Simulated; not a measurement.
**TaCo3: structure and electronic properties**

Aim: for TaCo3, relax cell and atoms, see whether it has a gap, which orbitals make up the states near it and how charge is shared and compare with the cell as listed.

Method: DFT PBEsol, scalar-relativistic, plane waves, PAW.

## Step 1: The structure to begin with

It takes space group Pm-3m (No. 221, cubic). Conventional cell: a = 3.670 Å, b = 3.670 Å, c = 3.670 Å, α = 90.00°, β = 90.00°, γ = 90.00°. Ta (site symmetry m-3m) is surrounded by 12 Co at 2.60 Å. Co (site symmetry 4/mmm) is surrounded by 4 Ta at 2.60 Å and 8 Co at 2.60 Å.

Structure file:

```cif
data_structure
_symmetry_space_group_name_H-M 'P 1'
_symmetry_Int_Tables_number 1
_cell_length_a 3.6700
_cell_length_b 3.6700
_cell_length_c 3.6700
_cell_angle_alpha 90.000
_cell_angle_beta 90.000
_cell_angle_gamma 90.000
_cell_volume 49.43
loop_
_atom_site_label
_atom_site_type_symbol
_atom_site_fract_x
_atom_site_fract_y
_atom_site_fract_z
_atom_site_occupancy
Ta1 Ta 0.00000 0.00000 0.00000 1
Co1 Co 0.00000 0.50000 0.50000 1
Co2 Co 0.50000 0.00000 0.50000 1
Co3 Co 0.50000 0.50000 0.00000 1
```

The structure comes from the Crystallography Open Database.

## Step 2: Probe: one point at the start

Input file input.yaml:

```yaml
crystal:
  lattice:
    - [3.67, 0.0, 0.0]
    - [0.0, 3.67, 0.0]
    - [0.0, 0.0, 3.67]
  atoms:
    - { symbol: Ta, position: [0.0, 0.0, 0.0] }
    - { symbol: Co, position: [0.0, 0.5, 0.5], spin: 3.0 }
    - { symbol: Co, position: [0.5, 0.0, 0.5], spin: 3.0 }
    - { symbol: Co, position: [0.5, 0.5, 0.0], spin: 3.0 }
basis:
  ecutwfc: 420
kpoints:
  mp_grid: { grid: [6, 6, 6] }
hamiltonian:
  xc: pbesol
scf:
  occupations: { method: gaussian, width: 0.1 }
  lower_state_search: "off"
output:
  forces: true
  stress: true
  eigenvalues: true
  populations: true
magnetization:
  spin_polarized: true
```

On the command line:

```sh
$ dft run input.yaml --threads 1 --pin off --max-ram 2560MiB --backend cpu --events-out ev --progress --plain --runs-dir out
```

What it wrote, shortened:

```text
[...]
SCF converged after 44 iterations
Stability not told: the lowest value that the SCF's own minimisation read on its close, 5.3e-2 (residual 2.6e-7), is positive but too near zero to vouch for directions that it does not look along: no lower mode is shown, and none is ruled out
Magnetization: -0.0000 μB (32.0000 up, 32.0000 down)
Absolute magnetization: 0.0000 μB (∫|ρ↑−ρ↓|, with the PAW one-centre terms)
Spin contamination: 0.0000 ħ² per cell (⟨S²⟩ above its minimum at these occupations)
Per-site moments (μB) at R_I (Å): [(1.7813637389458272e-6, 1.0704712783687846), (-6.615627814095873e-6, 1.0704712783687846), (-6.615627813816362e-6, 1.0704712783687846), (-6.615627814019145e-6, 1.0704712783687846)]
Free energy (F): -25086.432742 eV
[...]
E sigma→0 (E₀):  -25086.421985 eV
Entropy (-TS):   -0.021514 eV (-5.378 meV/atom)
Fermi energy:    18.913884 eV
[...]
--- Forces (eV/Å), atoms counted from 1 ---
  atom   1  Ta     0.00000000    -0.00000000     0.00000000
  atom   2  Co     0.00000000     0.00000000    -0.00000000
  atom   3  Co     0.00000000    -0.00000000     0.00000000
  atom   4  Co     0.00000000     0.00000000     0.00000000
[...]
--- Stress (GPa, compression-positive) ---
      -15.764715       0.000000       0.000000
        0.000000     -15.764715      -0.000000
        0.000000       0.000000     -15.764715
  P = ⅓ Tr σ = -15.7647 GPa (-157.647 kbar)
--- Band table (eV; the first three rows and the last of 40) ---
[...]
--- Löwdin populations: 4 sites ---
  site symbol       q [e]    m [muB]
     0     Ta     13.0079     0.0000
     1     Co     16.7570    -0.0000
     2     Co     16.7570    -0.0000
     3     Co     16.7570    -0.0000
  spilling = 0.011267 (of n_electrons = 64.000000)
```


By site:

```csv
atom,Löwdin electrons
Ta1,13.01
Co2,16.76
Co3,16.76
Co4,16.76
```

The Löwdin counts miss 0.72 of the 64 electrons, which the atomic orbitals do not span, so they are no charges.

The probe gives pressure -15.8 GPa, largest force 0.00 eV/Å, gap on this mesh none (metal). Stress or forces are large, so a loose relaxation on a coarse mesh comes first.

## Step 3: Coarse relaxation

Input file input.yaml:

```yaml
crystal:
  lattice:
    - [3.67, 0.0, 0.0]
    - [0.0, 3.67, 0.0]
    - [0.0, 0.0, 3.67]
  atoms:
    - { symbol: Ta, position: [0.0, 0.0, 0.0] }
    - { symbol: Co, position: [0.0, 0.5, 0.5] }
    - { symbol: Co, position: [0.5, 0.0, 0.5] }
    - { symbol: Co, position: [0.5, 0.5, 0.0] }
basis:
  ecutwfc: 420
kpoints:
  mp_grid: { grid: [6, 6, 6] }
hamiltonian:
  xc: pbesol
scf:
  occupations: { method: gaussian, width: 0.1 }
output:
  forces: true
  stress: true
  eigenvalues: true
relax:
  adjacent_minimum: "off"
  f_tol: 0.05
  max_steps: 80
  cell: { stress_tol: 0.5 }
```

On the command line:

```sh
$ dft run input.yaml --threads 1 --pin off --max-ram 2560MiB --backend cpu --events-out ev --progress --plain --runs-dir out
```

What it wrote, shortened:

```text
Warning: RAYON_NUM_THREADS=1 ignored (pool sized by the plan → 1); use --threads N
[...]
Pseudopotentials: kind: paw
Pseudopotential: Ta, paw, valence charge 13, recommended cutoff 420 eV (normal), Ta.paw
Pseudopotential: Co, paw, valence charge 17, recommended cutoff 420 eV (normal), Co.paw
Functional definition: PBEsol
[...]
Crystal: 4 atoms, lattice volume = 49.431 Å³
Basis set: ecut = 420 eV, 949 PW (Γ), exchange–correlation on 50×50×50 points (8 copies of the dense FFT grid, shifted against one another)
Bands: 39, of which v1, the nominal top of the filled ones, is band 32 counted from 1 (31 counted from 0)
Symmetry: 48 space group operations
Space group: Pm-3m (ITA 221), of the structure as read, at distance tolerance 3.7e-5 Å
k-points: 20 of 216
[...]
SCF iter   1: F=—  HF=-25086.448559 eV  |F-HF|=—  |Δ(HF+E_count)|=         —  Δρ=2.35e-2  dr2=1.66e-1  ethr=1.77e-3  ⟨swp⟩=5.5  Hψ=2558  notcnv=0
[...]
  atom   4  Co    -0.00000000     0.00000000     0.00000000
[...]
--- Stress (GPa, compression-positive) ---
       -0.134266       0.000000      -0.000000
        0.000000      -0.134266       0.000000
       -0.000000       0.000000      -0.134266
  P = ⅓ Tr σ = -0.1343 GPa (-1.343 kbar)
--- Band table (eV; the first three rows and the last of 20) ---
[...]
--- Relaxed structure (3 steps of the walk, 3 accepted, 1 SCFs on fresh bases) ---
  F+E_penalty+E_count = -25086.59976485 eV   max|allowed force component| = 3.872e-29 eV/Å   (the final SCF, on the basis selected at the relaxed cell)
  cell:  # Å, volume = 46.2595 Å³
    - [3.5897731581401233, 4.172848212839011e-34, 9.62964972193618e-34]
    - [4.172848212839011e-34, 3.5897731581401233, 0.0]
    - [7.0617431294198645e-34, 0.0, 3.5897731581401233]
  atoms:
    - { symbol: Ta, position: [-3.2798534475324404e-36, 2.2890643852510228e-36, 1.1616147626646003e-36] }
    - { symbol: Co, position: [5.4664224125458214e-36, 0.5, 0.5] }
    - { symbol: Co, position: [0.5, 1.1957799027472329e-36, 0.5] }
    - { symbol: Co, position: [0.5, 0.5, 6.833028015733113e-38] }
```


Step by step:

| step | E - E(step 1) (eV/cell) | largest force component (eV/Å) | pressure (GPa) | volume (Å³) |
| --- | --- | --- | --- | --- |
| 1 | 0.0000 | 0.0000 | -15.76 | 49.43 |
| 2 | -0.1691 | 0.0000 | 0.54 | 46.16 |
| 3 | -0.1691 | 0.0000 | -0.06 | 46.26 |
| 4 | -0.1670 | 0.0000 | -0.13 | 46.26 |

Step 1 is the start. Step 4 repeats the geometry before it on a plane-wave basis chosen anew for that cell, so its energy need not be comparable with the rows above.

|  | before | after | change |
| --- | --- | --- | --- |
| a (Å) | 3.670 | 3.590 | -2.2 % |
| b (Å) | 3.670 | 3.590 | -2.2 % |
| c (Å) | 3.670 | 3.590 | -2.2 % |
| volume (Å³/atom) | 12.36 | 11.56 | -6.4 % |
| shortest distance (Å) | 2.595 | 2.538 | -2.2 % |
| space group (0.01 Å) | Pm-3m | Pm-3m | same |

Forces and stress were held to the start's 48 operations: a distortion of lower symmetry was not tested.

## Step 4: Full relaxation

Input file input.yaml:

```yaml
crystal:
  lattice:
    - [3.5897731581, 0.0, 0.0]
    - [0.0, 3.5897731581, 0.0]
    - [0.0, 0.0, 3.5897731581]
  atoms:
    - { symbol: Ta, position: [0.0, 0.0, 0.0] }
    - { symbol: Co, position: [0.0, 0.5, 0.5] }
    - { symbol: Co, position: [0.5, 0.0, 0.5] }
    - { symbol: Co, position: [0.5, 0.5, 0.0] }
basis:
  ecutwfc: 420
kpoints:
  mp_grid: { grid: [12, 12, 12] }
hamiltonian:
  xc: pbesol
scf:
  occupations: { method: gaussian, width: 0.1 }
output:
  forces: true
  stress: true
  eigenvalues: true
  write_density: true
  write_potential: true
  elf: true
  volumetric_format: npy
relax:
  adjacent_minimum: "off"
  f_tol: 0.005
  max_steps: 80
  cell: { stress_tol: 0.05 }
```

On the command line:

```sh
$ dft run input.yaml --threads 1 --pin off --max-ram 2560MiB --backend cpu --events-out ev --progress --plain --runs-dir out
```

What it wrote, shortened:

```text
Warning: RAYON_NUM_THREADS=1 ignored (pool sized by the plan → 1); use --threads N
[...]
[... 4 set-up lines as earlier in the session ...]
[...]
Crystal: 4 atoms, lattice volume = 46.260 Å³
Basis set: ecut = 420 eV, 895 PW (Γ), exchange–correlation on 48×48×48 points (8 copies of the dense FFT grid, shifted against one another)
Bands: 39, of which v1, the nominal top of the filled ones, is band 32 counted from 1 (31 counted from 0)
[... 1 set-up line as earlier in the session ...]
Space group: Pm-3m (ITA 221), of the structure as read, at distance tolerance 3.6e-5 Å
k-points: 84 of 1728
[...]
SCF iter   1: F=—  HF=-25086.612905 eV  |F-HF|=—  |Δ(HF+E_count)|=         —  Δρ=2.35e-2  dr2=1.55e-1  ethr=1.77e-3  ⟨swp⟩=5.8  Hψ=11225  notcnv=0
[...]
--- Stress (GPa, compression-positive) ---
       -0.022609       0.000000       0.000000
        0.000000      -0.022609      -0.000000
        0.000000      -0.000000      -0.022609
  P = ⅓ Tr σ = -0.0226 GPa (-0.226 kbar)
--- Band table (eV; the first three rows and the last of 84) ---
[...]
--- Relaxed structure (2 steps of the walk, 2 accepted, 1 SCFs on fresh bases) ---
  F+E_penalty+E_count = -25086.59571189 eV   max|allowed force component| = 1.104e-28 eV/Å   (the final SCF, on the basis selected at the relaxed cell)
  cell:  # Å, volume = 46.2301 Å³
    - [3.5890134682160126, 0.0, -3.209883240645393e-35]
    - [-6.419766481290786e-35, 3.5890134682160126, 1.0030885127016853e-36]
    - [-3.209883240645393e-35, 0.0, 3.5890134682160126]
  atoms:
    - { symbol: Ta, position: [0.0, 5.457607389341079e-40, -1.7464343645891422e-38] }
    - { symbol: Co, position: [0.0, 0.49999999999999994, 0.49999999999999994] }
    - { symbol: Co, position: [0.49999999999999994, 9.27793256187982e-39, 0.49999999999999994] }
    - { symbol: Co, position: [0.49999999999999994, 0.49999999999999994, 8.732171822946052e-39] }
```


The steps of the relaxation:

| step | E - E(step 1) (eV/cell) | largest force component (eV/Å) | pressure (GPa) | volume (Å³) |
| --- | --- | --- | --- | --- |
| 1 | 0.0000 | 0.0000 | -0.20 | 46.26 |
| 2 | 0.0000 | 0.0000 | -0.02 | 46.23 |
| 3 | 0.0000 | 0.0000 | -0.02 | 46.23 |

Step 1 is the start. Step 3 repeats the geometry before it on a plane-wave basis chosen anew for that cell, so its energy need not be comparable with the rows above.

|  | before | after | change |
| --- | --- | --- | --- |
| a (Å) | 3.590 | 3.589 | 0.0 % |
| b (Å) | 3.590 | 3.589 | 0.0 % |
| c (Å) | 3.590 | 3.589 | 0.0 % |
| volume (Å³/atom) | 11.56 | 11.56 | -0.1 % |
| shortest distance (Å) | 2.538 | 2.538 | 0.0 % |
| space group (0.01 Å) | Pm-3m | Pm-3m | same |

The run keeps the 48 symmetry operations of the start, so it could not have lowered the symmetry.

Density in a lattice plane of the grid's cell (edges 3.59 and 3.59 Å, at 0.000 of the third edge), which holds Ta and Co.

Values in e/Å³, 12 rows by 12 columns:
```
 4.20  4.23  2.74  0.88  0.32  0.26  0.25  0.26  0.32  0.88  2.74  4.23
 3.40  2.74  1.35  0.53  0.33  0.31  0.29  0.31  0.33  0.53  1.35  2.74
 1.10  0.88  0.53  0.41  0.46  0.65  0.78  0.65  0.46  0.41  0.53  0.88
 0.32  0.32  0.33  0.46  0.95  2.49  3.78  2.49  0.95  0.46  0.33  0.32
 0.25  0.26  0.31  0.65  2.49 13.10 26.14 13.10  2.49  0.65  0.31  0.26
 0.26  0.25  0.29  0.78  3.78 26.14 56.75 26.14  3.78  0.78  0.29  0.25
 0.25  0.26  0.31  0.65  2.49 13.10 26.14 13.10  2.49  0.65  0.31  0.26
 0.32  0.32  0.33  0.46  0.95  2.49  3.78  2.49  0.95  0.46  0.33  0.32
 1.10  0.88  0.53  0.41  0.46  0.65  0.78  0.65  0.46  0.41  0.53  0.88
 3.40  2.74  1.35  0.53  0.33  0.31  0.29  0.31  0.33  0.53  1.35  2.74
 4.20  4.23  2.74  0.88  0.32  0.26  0.25  0.26  0.32  0.88  2.74  4.23
 3.11  4.20  3.40  1.10  0.32  0.25  0.26  0.25  0.32  1.10  3.40  4.20
```
Columns run along the first of these edges and rows up along the second, over one cell in 12 and 12 even steps from the bottom left corner. Atoms in the plane (fractional): Ta at (0.00, 1.00), Co at (0.50, 0.50).

ELF in the same plane.

Values, 12 rows by 12 columns:
```
0.34 0.58 0.70 0.31 0.18 0.31 0.36 0.31 0.18 0.31 0.70 0.58
0.73 0.70 0.48 0.22 0.27 0.30 0.27 0.30 0.27 0.22 0.48 0.70
0.37 0.31 0.22 0.24 0.26 0.21 0.19 0.21 0.26 0.24 0.22 0.31
0.14 0.18 0.27 0.26 0.24 0.33 0.41 0.33 0.24 0.26 0.27 0.18
0.29 0.31 0.30 0.21 0.33 0.72 0.88 0.72 0.33 0.21 0.30 0.31
0.37 0.36 0.27 0.19 0.41 0.88 0.98 0.88 0.41 0.19 0.27 0.36
0.29 0.31 0.30 0.21 0.33 0.72 0.88 0.72 0.33 0.21 0.30 0.31
0.14 0.18 0.27 0.26 0.24 0.33 0.41 0.33 0.24 0.26 0.27 0.18
0.37 0.31 0.22 0.24 0.26 0.21 0.19 0.21 0.26 0.24 0.22 0.31
0.73 0.70 0.48 0.22 0.27 0.30 0.27 0.30 0.27 0.22 0.48 0.70
0.34 0.58 0.70 0.31 0.18 0.31 0.36 0.31 0.18 0.31 0.70 0.58
0.00 0.34 0.73 0.37 0.14 0.29 0.37 0.29 0.14 0.37 0.73 0.34
```
Columns run along the first of these edges and rows up along the second, over one cell in 12 and 12 even steps from the bottom left corner. Atoms in the plane (fractional): Ta at (0.00, 1.00), Co at (0.50, 0.50).

Both are smooth fields of the valence electrons: close to the nuclei they are not physical.

(Part 1 of 2 ends here.)

Wall time of the runs with 4 atoms in the input: PBEsol cell relaxation (2 runs), 16 to 41 s each; PBEsol single point (3 runs), 18 s to 2.2 min each. They ran on one thread of Arm Neoverse N1. The times give a sense of scale, and aren't a controlled comparison. The hosts were shared, so the times are rough. The program was a development build.
